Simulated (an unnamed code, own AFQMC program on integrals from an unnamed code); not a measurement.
# The boron atom (doublet): AFQMC on the coupled-cluster ladder, aug-cc-pVDZ

Aim: compute the boron atom (doublet) with auxiliary-field quantum Monte Carlo on the same integrals as coupled cluster, and set the energies side by side.

Program: unnamed code, Gaussian basis, and an in-house AFQMC program on its integrals; all values are calculated. Level of theory: aug-cc-pVDZ, frozen cores. These are calculated values, not measurements.

The runs, in order: Full CI; PBE (unrestricted); r2SCAN (unrestricted); PBE0 (unrestricted); B3LYP (unrestricted); wB97M-V (unrestricted); B2PLYP (unrestricted); CCSD(T) on UHF; Full CI; Full CI (quartet); Phaseless AFQMC, CISD trial on UHF; Phaseless AFQMC, single-determinant trial on UHF; Free-projection AFQMC, CISD trial on UHF.

## (1) The atom

A free atom, in its lowest state of this spin that the program finds.

1 atom, charge 0, spin multiplicity 2.

## (2) Full CI

The input, in.yaml:

```yaml
crystal:
  periodic: [false, false, false]
  atoms:
    - {symbol: B, position_ang: [0.000000, 0.000000, 0.000000]}
basis:
  gaussian: {orbitals: aug-cc-pVDZ}
magnetization: {spin_polarized: false, initial_magnetization: 1}
correlation: {method: fci, electrons: outside_noble_gas}
```

Launch:

```bash
dft run in.yaml --threads 1 --pin off --events-out ev --progress --plain --max-ram 24576MiB --backend cuda --devices 0, --max-vram 18GiB
```

The program printed:

```text
Functional definition: HF
  name "HF"
  cite "Fock, Z. Phys. 61, 126 (1930) doi:10.1007/BF01340294"
  parent pbe
  exchange = exact_x
  correlation = 0
177 factors; integrals over basis functions are off by at most 3.2e-8 eV
mean field evaluation 1: about -666.6959 eV, gradient 4.1e0 eV
mean field evaluation 2: about -666.6959 eV, gradient 4.1e0 eV
mean field evaluation 4: about -667.3961 eV, gradient 1.2e0 eV
mean field evaluation 8: about -667.4102 eV, gradient 8.2e-5 eV
mean field evaluation 16: about -667.4102 eV, gradient 8.8e-5 eV
mean field evaluation 32: about -667.4088 eV, gradient 4.2e-1 eV
mean field evaluation 64: about -667.4120 eV, gradient 2.0e-2 eV
mean field -667.41020192 eV, -24.5268725337 hartree, gradient 1.3e-6 eV, S^2 0.750000; 7 other end points of the search recorded, 0 dependent functions left out
mean field evaluation 96: about -660.1093 eV, gradient 9.2e0 eV
1 core orbitals not correlated: weight in the atoms' cores, before any rotation towards them, 1.000 or more for the frozen orbitals, at most 0.000 for the correlated occupied ones
reference -667.41020192 eV, -24.5268725337 hartree; 2, 1 occupied and 20, 21 virtual orbitals, 177 factors
state -669.16854766 eV, -24.5914905479 hartree
Total energy: -669.16854766 eV, -24.5914905479 hartree
```

Run time: 5.5 s. Hardware: 1 × NVIDIA H100 80GB HBM3 with 1 thread of AMD EPYC 7R13 (Zen 3), shared host.

From the report: 660 determinants, symmetry B3u.

## (3) PBE (unrestricted)

The input, in.yaml:

```yaml
crystal:
  periodic: [false, false, false]
  atoms:
    - {symbol: B, position_ang: [0.000000, 0.000000, 0.000000]}
basis:
  gaussian: {orbitals: aug-cc-pVDZ}
magnetization: {spin_polarized: true, initial_magnetization: 1}
hamiltonian: {xc: {name: PBE}}
output: {orbitals: {seedname: orbitals}}
```

Launch:

```bash
dft run in.yaml --threads 1 --pin off --events-out ev --progress --plain --max-ram 8192MiB --backend cpu
```

The program printed:

```text
Functional definition: PBE
  name "PBE"
  cite "Perdew, Burke & Ernzerhof, Phys. Rev. Lett. 77, 3865 (1996) doi:10.1103/PhysRevLett.77.3865"
  parent pbe
  parameter kappa = 0.804
  parameter beta = 0.06672455060314922
  exchange = pbe_x(kappa = kappa, mu = beta*pi^2/3)
  correlation = pbe_c(beta = beta)
171 factors; their error is unknown
mean field evaluation 1: about -669.4897 eV, gradient 3.5e0 eV
mean field evaluation 2: about -669.6005 eV, gradient 1.6e0 eV
mean field evaluation 4: about -669.6310 eV, gradient 2.2e-3 eV
mean field evaluation 8: about -669.6190 eV, gradient 1.1e-3 eV
mean field evaluation 16: about -669.6190 eV, gradient 1.4e-3 eV
mean field -669.61898100 eV, -24.6080436679 hartree, gradient 5.8e-6 eV, S^2 0.753131; 2 other end points of the search recorded, 0 dependent functions left out
reference -669.61903875 eV, -24.6080457901 hartree; 3, 2 occupied and 20, 21 virtual orbitals, 171 factors
Total energy: -669.61903875 eV, -24.6080457901 hartree
```

It took 0.4 s on 1 thread of AMD EPYC 7R13 (Zen 3), shared host.

From the report: ⟨S²⟩ of the determinant 0.753 (pure doublet: 0.75).

## (4) r2SCAN (unrestricted)

Changes to in.yaml since step 3:

```diff
@@ -7,3 +7,2 @@
 magnetization: {spin_polarized: true, initial_magnetization: 1}
-hamiltonian: {xc: {name: PBE}}
-output: {orbitals: {seedname: orbitals}}
+hamiltonian: {xc: {name: r2SCAN}}
```

The command is unchanged.

The program printed:

```text
Functional definition: r2SCAN
  name "r2SCAN"
  cite "Furness, Kaplan, Ning, Perdew & Sun, J. Phys. Chem. Lett. 11, 8208 (2020) doi:10.1021/acs.jpclett.0c02405"
  cite "Furness, Kaplan, Ning, Perdew & Sun, J. Phys. Chem. Lett. 11, 9248 (2020) doi:10.1021/acs.jpclett.0c03077"
  parent r2scan
  parameter k0 = 0.174
  parameter k1 = 0.065
  parameter a1 = 4.9479
  exchange = r2scan_x(k0 = k0, k1 = k1, a1 = a1)
  correlation = r2scan_c
171 factors; their error is unknown
mean field evaluation 1: about -670.2392 eV, gradient 3.3e0 eV
mean field evaluation 2: about -670.3481 eV, gradient 8.6e-1 eV
mean field evaluation 4: about -670.3570 eV, gradient 7.9e-3 eV
mean field evaluation 8: about -670.3446 eV, gradient 1.5e-3 eV
mean field evaluation 16: about -670.3445 eV, gradient 1.2e-1 eV
mean field -670.34463301 eV, -24.6347108873 hartree, gradient 1.7e-5 eV, S^2 0.757366; 2 other end points of the search recorded, 0 dependent functions left out
reference -670.34465908 eV, -24.6347118452 hartree; 3, 2 occupied and 20, 21 virtual orbitals, 171 factors
Total energy: -670.34465908 eV, -24.6347118452 hartree
```

It took 0.67 s on 1 thread of AMD EPYC 7R13 (Zen 3), shared host.

From the report: ⟨S²⟩ of the determinant 0.757 (pure doublet: 0.75).

## (5) PBE0 (unrestricted)

Changes to in.yaml since step 4:

```diff
@@ -7,2 +7,3 @@
 magnetization: {spin_polarized: true, initial_magnetization: 1}
-hamiltonian: {xc: {name: r2SCAN}}
+hamiltonian: {xc: {name: PBE0}}
+output: {orbitals: {seedname: orbitals}}
```

The command is unchanged.

The program printed:

```text
Functional definition: PBE0
  name "PBE0"
  cite "Adamo & Barone, J. Chem. Phys. 110, 6158 (1999) doi:10.1063/1.478522"
  cite "Perdew, Burke & Ernzerhof, Phys. Rev. Lett. 77, 3865 (1996) doi:10.1103/PhysRevLett.77.3865"
  parent pbe
  parameter a = 0.25
  parameter kappa = 0.804
  parameter beta = 0.06672455060314922
  exchange = (1 - a)*pbe_x(kappa = kappa, mu = beta*pi^2/3) + a*exact_x
  correlation = pbe_c(beta = beta)
171 factors; their error is unknown
mean field evaluation 1: about -669.7727 eV, gradient 2.8e0 eV
mean field evaluation 2: about -669.8522 eV, gradient 5.7e-1 eV
mean field evaluation 4: about -669.8568 eV, gradient 6.2e-3 eV
mean field evaluation 8: about -669.8486 eV, gradient 1.0e-3 eV
mean field -669.84860295 eV, -24.6164821186 hartree, gradient 2.3e-6 eV, S^2 0.754114; 0 other end points of the search recorded, 0 dependent functions left out
reference -669.84864625 eV, -24.6164837100 hartree; 3, 2 occupied and 20, 21 virtual orbitals, 171 factors
Total energy: -669.84864625 eV, -24.6164837100 hartree
```

It took 0.18 s on 1 thread of AMD EPYC 7R13 (Zen 3), shared host.

From the report: ⟨S²⟩ of the determinant 0.754 (pure doublet: 0.75).

## (6) B3LYP (unrestricted)

Changes to in.yaml since step 5:

```diff
@@ -7,3 +7,2 @@
 magnetization: {spin_polarized: true, initial_magnetization: 1}
-hamiltonian: {xc: {name: PBE0}}
-output: {orbitals: {seedname: orbitals}}
+hamiltonian: {xc: {name: B3LYP}}
```

Same command.

The program printed:

```text
Functional definition: B3LYP
  name "B3LYP"
  cite "Stephens, Devlin, Chabalowski & Frisch, J. Phys. Chem. 98, 11623 (1994) doi:10.1021/j100096a001"
  cite "Becke, Phys. Rev. A 38, 3098 (1988) doi:10.1103/PhysRevA.38.3098"
  cite "Lee, Yang & Parr, Phys. Rev. B 37, 785 (1988) doi:10.1103/PhysRevB.37.785"
  cite "Vosko, Wilk & Nusair, Can. J. Phys. 58, 1200 (1980) doi:10.1139/p80-159"
  parameter a0 = 0.2
  parameter ax = 0.72
  parameter ac = 0.81
  exchange = (1 - a0 - ax)*slater_x + ax*b88_x + a0*exact_x
  correlation = (1 - ac)*vwn_rpa_c + ac*lyp_c
171 factors; their error is unknown
mean field evaluation 1: about -670.9972 eV, gradient 2.9e0 eV
mean field evaluation 2: about -671.0781 eV, gradient 7.1e-1 eV
mean field evaluation 4: about -671.0847 eV, gradient 4.1e-3 eV
mean field evaluation 8: about -671.0756 eV, gradient 9.3e-4 eV
mean field -671.07563413 eV, -24.6615746829 hartree, gradient 1.8e-5 eV, S^2 0.753376; 0 other end points of the search recorded, 0 dependent functions left out
reference -671.07583784 eV, -24.6615821690 hartree; 3, 2 occupied and 20, 21 virtual orbitals, 171 factors
Total energy: -671.07583784 eV, -24.6615821690 hartree
```

Wall time 0.24 s (1 thread of AMD EPYC 7R13 (Zen 3), shared host).

From the report: ⟨S²⟩ of the determinant 0.753 (pure doublet: 0.75).

## (7) wB97M-V (unrestricted)

Changes to in.yaml since step 6:

```diff
@@ -7,2 +7,3 @@
 magnetization: {spin_polarized: true, initial_magnetization: 1}
-hamiltonian: {xc: {name: B3LYP}}
+hamiltonian: {xc: {name: wB97M-V}}
+output: {orbitals: {seedname: orbitals}}
```

Same command.

The program printed:

```text
Functional definition: wB97M-V
  name "wB97M-V"
  cite "Mardirossian & Head-Gordon, J. Chem. Phys. 144, 214110 (2016) doi:10.1063/1.4952647"
  cite "Becke, J. Chem. Phys. 107, 8554 (1997) doi:10.1063/1.475007"
  cite "Vydrov & Van Voorhis, J. Chem. Phys. 133, 244103 (2010) doi:10.1063/1.3521275"
  # Of w^i u^j: cxij and so on, Table III.
  parameter omega = 0.3/bohr
  parameter cx = 0.15
  parameter cx01 = 1.007
  parameter cx10 = 0.259
  parameter css00 = 0.443
  parameter css04 = -1.437
  parameter css10 = -4.535
  parameter css20 = -3.390
  parameter css43 = 4.278
  parameter cos00 = 1.000
  parameter cos10 = 1.358
  parameter cos20 = 2.924
  parameter cos21 = -8.812
  parameter cos60 = -1.390
  parameter cos61 = 9.142
  parameter b = 6.0
  parameter c = 0.01
  gx(w, u) = 1 - cx + cx01*u + cx10*w
  gss(w, u) = css00 + css04*u^4 + css10*w + css20*w^2 + css43*w^4*u^3
  gos(w, u) = cos00 + cos10*w + (cos20 + cos21*u)*w^2 + (cos60 + cos61*u)*w^6
  exchange = spin_sum(e_x_unif_sr(omega)*gx(b97_w, b97_u_x)) + cx*exact_x_sr(omega) + exact_x_lr(omega)
  correlation = spin_sum(e_c_pw_mod_same_spin*gss(b97_w, b97_u_same))
      + integral(e_c_pw_mod_opposite_spin*gos(b97_w_opposite, b97_u_opposite)) + vv10(b, c)
171 factors; their error is unknown
55 factors; integrals over basis functions are off by at most 6.9e-5 eV
mean field evaluation 1: about -670.6323 eV, gradient 1.8e0 eV
mean field evaluation 2: about -670.6890 eV, gradient 5.8e-1 eV
mean field evaluation 4: about -670.6992 eV, gradient 1.4e-1 eV
mean field evaluation 8: about -670.6901 eV, gradient 7.0e-4 eV
mean field -670.69010815 eV, -24.6474068643 hartree, gradient 1.5e-5 eV, S^2 0.750871; 0 other end points of the search recorded, 0 dependent functions left out
reference -670.69016085 eV, -24.6474088009 hartree; 3, 2 occupied and 20, 21 virtual orbitals, 171 factors
Total energy: -670.69016085 eV, -24.6474088009 hartree
```

It took 0.61 s on 1 thread of AMD EPYC 7R13 (Zen 3), shared host.

From the report: ⟨S²⟩ of the determinant 0.751 (pure doublet: 0.75).

## (8) B2PLYP (unrestricted)

Changes to in.yaml since step 7:

```diff
@@ -7,3 +7,3 @@
 magnetization: {spin_polarized: true, initial_magnetization: 1}
-hamiltonian: {xc: {name: wB97M-V}}
-output: {orbitals: {seedname: orbitals}}
+hamiltonian: {xc: {name: B2PLYP}}
+correlation: {electrons: outside_noble_gas}
```

Launched as before.

The program printed:

```text
Functional definition: B2PLYP
  name "B2PLYP"
  cite "Grimme, J. Chem. Phys. 124, 034108 (2006) doi:10.1063/1.2148954"
  cite "Becke, Phys. Rev. A 38, 3098 (1988) doi:10.1103/PhysRevA.38.3098"
  cite "Lee, Yang & Parr, Phys. Rev. B 37, 785 (1988) doi:10.1103/PhysRevB.37.785"
  parameter a = 0.53
  parameter c = 0.27
  exchange = (1 - a)*b88_x + a*exact_x
  correlation = (1 - c)*lyp_c + c*(mp2_os + mp2_ss)
121 factors; integrals over basis functions are off by at most 2.4e-4 eV
mean field evaluation 1: about -669.7561 eV, gradient 2.9e0 eV
mean field evaluation 2: about -669.7565 eV, gradient 2.9e0 eV
mean field evaluation 4: about -669.8928 eV, gradient 7.8e-2 eV
mean field evaluation 8: about -669.8926 eV, gradient 1.2e-3 eV
mean field -669.89262177 eV, -24.6180997807 hartree, gradient 1.6e-6 eV, S^2 0.755576; 0 other end points of the search recorded, 0 dependent functions left out
1 core orbitals not correlated: weight in the atoms' cores, before any rotation towards them, 1.000 or more for the frozen orbitals, at most 0.000 for the correlated occupied ones
reference -669.89274622 eV, -24.6181043539 hartree; 2, 1 occupied and 20, 21 virtual orbitals, 121 factors
second order -1.34852248 eV of doubles, -0.00000000 eV of singles
Total energy: -670.25684729 eV, -24.6314848214 hartree
```

It took 0.25 s on 1 thread of AMD EPYC 7R13 (Zen 3), shared host.

From the report: ⟨S²⟩ of the determinant 0.756 (pure doublet: 0.75).

## (9) CCSD(T) on UHF

The input, in.yaml:

```yaml
crystal:
  periodic: [false, false, false]
  atoms:
    - {symbol: B, position_ang: [0.000000, 0.000000, 0.000000]}
basis:
  gaussian: {orbitals: aug-cc-pVDZ}
magnetization: {spin_polarized: true, initial_magnetization: 1}
correlation: {method: ccsd_t, electrons: outside_noble_gas, hamiltonian_folder: ham}
```

Launch:

```bash
dft run in.yaml --threads 1 --pin off --events-out ev --progress --plain --max-ram 24576MiB --backend cuda --devices 0, --max-vram 18GiB
```

The program printed:

```text
Functional definition: HF
  name "HF"
  cite "Fock, Z. Phys. 61, 126 (1930) doi:10.1007/BF01340294"
  parent pbe
  exchange = exact_x
  correlation = 0
121 factors; integrals over basis functions are off by at most 2.4e-4 eV
mean field evaluation 1: about -667.0356 eV, gradient 4.3e0 eV
mean field evaluation 2: about -667.0357 eV, gradient 4.3e0 eV
mean field evaluation 4: about -667.5087 eV, gradient 3.8e-1 eV
mean field evaluation 8: about -667.5109 eV, gradient 1.5e-3 eV
mean field evaluation 16: about -667.5100 eV, gradient 1.6e-1 eV
mean field evaluation 32: about -667.5109 eV, gradient 8.1e-7 eV
mean field evaluation 64: about -662.8831 eV, gradient 3.9e0 eV
mean field evaluation 96: about -667.4787 eV, gradient 1.4e0 eV
mean field evaluation 128: about -661.4696 eV, gradient 7.6e-5 eV
mean field evaluation 160: about -661.0642 eV, gradient 9.0e-1 eV
mean field -667.51091389 eV, -24.5305736304 hartree, gradient 3.0e-6 eV, S^2 0.760586; 11 other end points of the search recorded, 0 dependent functions left out
determinant -667.51091389 eV, -24.5305736304 hartree, with singles and doubles -669.13853923 eV, -24.5903877585 hartree
determinant -662.26982268 eV, -24.3379670807 hartree, with singles and doubles -664.95657501 eV, -24.4367034078 hartree
determinant -661.00542726 eV, -24.2915014061 hartree, with singles and doubles -662.79437335 eV, -24.3572439623 hartree
1 core orbitals not correlated: weight in the atoms' cores, before any rotation towards them, 1.000 or more for the frozen orbitals, at most 0.000 for the correlated occupied ones
reference -667.51091389 eV, -24.5305736304 hartree; 2, 1 occupied and 20, 21 virtual orbitals, 121 factors
second order -1.00870139 eV of doubles, -0.00000000 eV of singles
cycle   1  -1.61577649 eV  change   -7.5e-3 eV  update   1.3e-2
cycle   2  -1.61770578 eV  change   -1.9e-3 eV  update   4.9e-3
cycle   3  -1.62123993 eV  change   -3.5e-3 eV  update   1.7e-3
cycle   4  -1.62216709 eV  change   -9.3e-4 eV  update   3.5e-4
cycle   5  -1.62229982 eV  change   -1.3e-4 eV  update   8.1e-5
cycle   6  -1.62231641 eV  change   -1.7e-5 eV  update   2.2e-5
cycle   7  -1.62231881 eV  change   -2.4e-6 eV  update   7.5e-6
cycle   8  -1.62231918 eV  change   -3.7e-7 eV  update   2.1e-6
perturbative correction -0.02472271 eV, -0.0009085429 hartree
Total energy: -669.15795578 eV, -24.5911013034 hartree
```

It took 9 s on 1 × NVIDIA H100 80GB HBM3 with 1 thread of AMD EPYC 7R13 (Zen 3), shared host.

From the report: ⟨S²⟩ of the determinant 0.761 (pure doublet: 0.75); correlation -1.6470 eV; T1 0.014; largest double amplitude 0.08.

This run also writes the integrals to the folder ham.

(Continued in part 2 of 2.)
